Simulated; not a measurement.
# GaH4+ (singlet): trial inputs and their diagnosis

4 inputs are run for GaH4+ (singlet) as typed; the log has to tell whether the result can be used and what must change.

Method: the settings change from run to run; program: unnamed code, Gaussian basis.

9 further runs of the same task are left out: 1 that didn't finish, 8 set aside as unsound or not needed.

### Step 1. The geometry

The geometry is a PBE0/def2-TZVP stationary point (not a proven minimum) of the parent state, kept for this charge and spin. No spin-orbit coupling is included. 

5 atoms, charge 1, spin multiplicity 1.

Atoms are counted from 1 here; the program's logs count them from 0.

Bond lengths: Ga1–H2 1.643 Å, Ga1–H3 1.643 Å, Ga1–H4 1.643 Å, Ga1–H5 1.643 Å. Angles: H2–Ga1–H3 69.0°, H2–Ga1–H4 132.8°, H2–Ga1–H5 132.8°, H3–Ga1–H4 132.8°, H3–Ga1–H5 132.8°, H4–Ga1–H5 69.0°.

Coordinates:

```xyz
5
GaH4
Ga    0.0000    0.0000    0.0000
H     0.6525    0.6641    1.3539
H    -0.6625   -0.6541    1.3539
H    -0.6541    0.6525   -1.3587
H     0.6641   -0.6625   -1.3490
```

### Step 2. Try 1

File in.yaml:

```yaml
crystal:
  periodic: [false, false, false]
  atoms:
    - {symbol: Ga, position_ang: [0.000000, 0.000000, 0.000000]}
    - {symbol: H, position_ang: [0.652504, 0.664105, 1.353869]}
    - {symbol: H, position_ang: [-0.662515, -0.654094, 1.353881]}
    - {symbol: H, position_ang: [-0.654085, 0.652495, -1.358743]}
    - {symbol: H, position_ang: [0.664096, -0.662506, -1.349007]}
basis:
  gaussian: {orbitals: cc-pVDZ}
total_charge: 1
correlation: {method: sc_nevpt2, electrons: valence, active_space: {window: {electrons: 2, orbitals: 2}, states: [{multiplicity: 1, weights: [1, 1]}], root: 2}}
scf: {lower_state_search: off}
```

Run with:

```console
$ dft run in.yaml --threads 1 --pin off --events-out ev --progress --plain --max-ram 2393MiB
```

Log:

```text
Error: the active space averages no state 2, counted from zero
```

Wall time 0.03 s (1 thread of Arm Neoverse V1, shared host).

Diagnosis: The run was refused. The root asked for lies beyond the states averaged. Fix: average more states or name a lower root.

### Step 3. Try 2

File in.yaml:

```yaml
crystal:
  periodic: [false, false, false]
  atoms:
    - {symbol: Ga, position_ang: [0.000000, 0.000000, 0.000000]}
    - {symbol: H, position_ang: [0.652504, 0.664105, 1.353869]}
    - {symbol: H, position_ang: [-0.662515, -0.654094, 1.353881]}
    - {symbol: H, position_ang: [-0.654085, 0.652495, -1.358743]}
    - {symbol: H, position_ang: [0.664096, -0.662506, -1.349007]}
basis:
  gaussian: {orbitals: aug-cc-pVDZ}
total_charge: 1
magnetization: {spin_polarized: false}
correlation: {method: sc_nevpt2, electrons: outside_noble_gas}
output: {forces: true}
```

Launched as before.

Log:

```text
Error: this correlation method needs an active space: name one as the reference
```

Run time: 0.03 s. Hardware: 1 thread of Arm Neoverse V1, shared host.

**Diagnosis.** The run was refused. This method needs an active space and has none. Fix: add an active_space block.

### Step 4. Try 3

File in.yaml:

```yaml
crystal:
  periodic: [false, false, false]
  atoms:
    - {symbol: Ga, position_ang: [0.000000, 0.000000, 0.000000]}
    - {symbol: H, position_ang: [0.652504, 0.664105, 1.353869]}
    - {symbol: H, position_ang: [-0.662515, -0.654094, 1.353881]}
    - {symbol: H, position_ang: [-0.654085, 0.652495, -1.358743]}
    - {symbol: H, position_ang: [0.664096, -0.662506, -1.349007]}
basis:
  gaussian: {orbitals: "6-31G*", fitting: {mean_field: def2-universal-jkfit}}
total_charge: 1
correlation: {active_space: {window: {electrons: 2, orbitals: 2}, places: [1, 2]}}
```

Launched as before.

Log:

```text
Error: invalid value for `correlation.active_space`: name one of window, places and ras
```

Wall time 0.03 s (1 thread of Arm Neoverse V1, shared host).

What is wrong: The run was refused. The active space is defined twice. Cure: keep one definition.

### Step 5. Try 4

File in.yaml:

```yaml
crystal:
  periodic: [false, false, false]
  atoms:
    - {symbol: Ga, position_ang: [0.702504, 0.964105, 1.353869]}
    - {symbol: H, position_ang: [0.652504, 0.664105, 1.353869]}
    - {symbol: H, position_ang: [-0.662515, -0.654094, 1.353881]}
    - {symbol: H, position_ang: [-0.654085, 0.652495, -1.358743]}
    - {symbol: H, position_ang: [0.664096, -0.662506, -1.349007]}
basis:
  gaussian: {orbitals: STO-3G, fitting: {mean_field: def2-universal-jkfit}}
total_charge: 1
correlation: {active_space: {ras: {orbitals: [8, 0, 5], electrons: 16, max_holes: 2, max_particles: 2}, fixed_orbitals: true}}
accuracy: high
```

The command is unchanged.

Log:

```text
Functional definition: HF
  name "HF"
  cite "Fock, Z. Phys. 61, 126 (1930) doi:10.1007/BF01340294"
  parent pbe
  exchange = exact_x
  correlation = 0
338 factors; integrals over basis functions are off by at most 1.6e-2 eV
mean field evaluation 1: about -51513.1822 eV, gradient 2.6e1 eV
mean field evaluation 2: about -51515.4937 eV, gradient 4.8e0 eV
mean field evaluation 4: about -51515.6503 eV, gradient 1.9e-1 eV
mean field -51515.65125146 eV, -1893.1652649286 hartree, gradient 7.8e-9 eV, S^2 0.000000; 0 other end points of the search recorded, 0 dependent functions left out
reference -51515.65125146 eV, -1893.1652649286 hartree; 17, 17 occupied and 5, 5 virtual orbitals, 338 factors
state -51520.48948639 eV, -1893.3430667827 hartree
Total energy: -51520.48948639 eV, -1893.3430667827 hartree
```

Run time: 0.24 s. Hardware: 1 thread of Arm Neoverse V1, shared host.

Diagnosis: The run converged, which proves nothing about the input. One atom lies on top of another. The shortest distance is 0.30 Å, against 1.64 Å in the geometry of step 1. Its energy belongs to another geometry. Fix: restore its position.

### Step 6. Summary

```tsv
try	level	ended	cause	time
1	NEVPT2(2,2)/cc-pVDZ	refused	the root asked for lies beyond the states averaged	0.03 s
2	'sc_nevpt2'/aug-cc-pVDZ	refused	this method needs an active space and has none	0.03 s
3	CASSCF(2,2)/6-31G*	refused	the active space is defined twice	0.03 s
4	CISD/STO-3G	converged	one atom lies on top of another	0.24 s
```

3 refused, 1 converged. The input that converges on a wrong geometry or spin is the dangerous one: no error points at it, so geometry and ⟨S²⟩ have to be checked.
